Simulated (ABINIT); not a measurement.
The system is TaRu.

```
Ta Ru
1.0
     1.65412   -2.34161    0.00000
     1.65412    2.34161    0.00000
     0.00000    0.00000    4.16242
Ta Ru
1 1
Direct
  0.50000 0.50000 0.50000
  0.00000 0.00000 0.00000
```

The cell comes from a database or a generator and needn't be the stable form of this composition.

| Quantity | Value |
| --- | --- |
| Program | ABINIT 10.8.3 (patched build) |
| Task | relaxation of cell and atoms |
| Functional | PBE |
| Dispersion | D3 |
| Potentials or basis | JTH PAW PBE v2.0 |
| Cutoff | 517 eV |
| k mesh | 6 × 6 × 5 |
| Occupations | fermi-dirac, width 0.05 eV |
| Spin | no spin polarisation |

At the start: pressure -8.2 GPa; volume 16.12 Å³/atom.

Question: How do energy, volume and symmetry change on relaxing?

Answer: Over 16 steps the energy falls by 140.3 meV/atom and the volume is 15.57 Å³/atom (-3.4 %); space group P4/mmm (No. 123, to 0.05 Å).

The path:
| step | energy change (eV) | largest force (eV/Å) | pressure (GPa) | volume (Å³) |
| --- | --- | --- | --- | --- |
| 1 | 0.0000 | 0.0000 | -8.19 | 32.24 |
| 2 | -0.0222 | 0.0000 | -4.18 | 31.68 |
| 3 | -0.0304 | 0.0000 | 0.32 | 31.10 |
| 4 | -0.0310 | 0.0000 | 0.24 | 31.10 |
| 5 | -0.0319 | 0.0000 | 0.00 | 31.11 |
| 6 | -0.0323 | 0.0000 | -0.04 | 31.11 |
| 7 | -0.0310 | 0.0000 | -0.73 | 31.16 |
| 8 | -0.0368 | 0.0000 | -0.48 | 31.15 |
| 9 | -0.0397 | 0.0000 | -0.52 | 31.15 |
| 10 | -0.1100 | 0.0000 | 0.09 | 31.17 |
| 11 | -0.2727 | 0.0000 | -0.73 | 31.24 |
| 12 | -0.2220 | 0.0000 | 0.83 | 31.10 |
| 13 | -0.2781 | 0.0000 | 0.03 | 31.15 |
| 14 | -0.2797 | 0.0000 | 0.08 | 31.13 |
| 15 | -0.2803 | 0.0000 | 0.01 | 31.14 |
| 16 | -0.2807 | 0.0000 | 0.03 | 31.14 |

Final structure:
```
Ta Ru
1.0
     2.10493   -2.10507    0.00000
     2.10493    2.10507    0.00000
     0.00000    0.00000    3.51366
Ta Ru
1 1
Direct
  0.50000 0.50000 0.50000
  0.00000 0.00000 0.00000
```

Caveat: the k mesh is coarse (spacing up to 0.39 Å⁻¹), so the values aren't converged; the log and the count of SCF iterations are those of the last ABINIT call alone; pairwise dispersion overbinds metals, which lowers pressure and volume.

Time and hardware: the PBE+D3 cell relaxation behind this (2 atoms in its input) needed 6.3 min of wall time on one thread of Arm Neoverse V2. The host was shared with other jobs, which can slow a run.
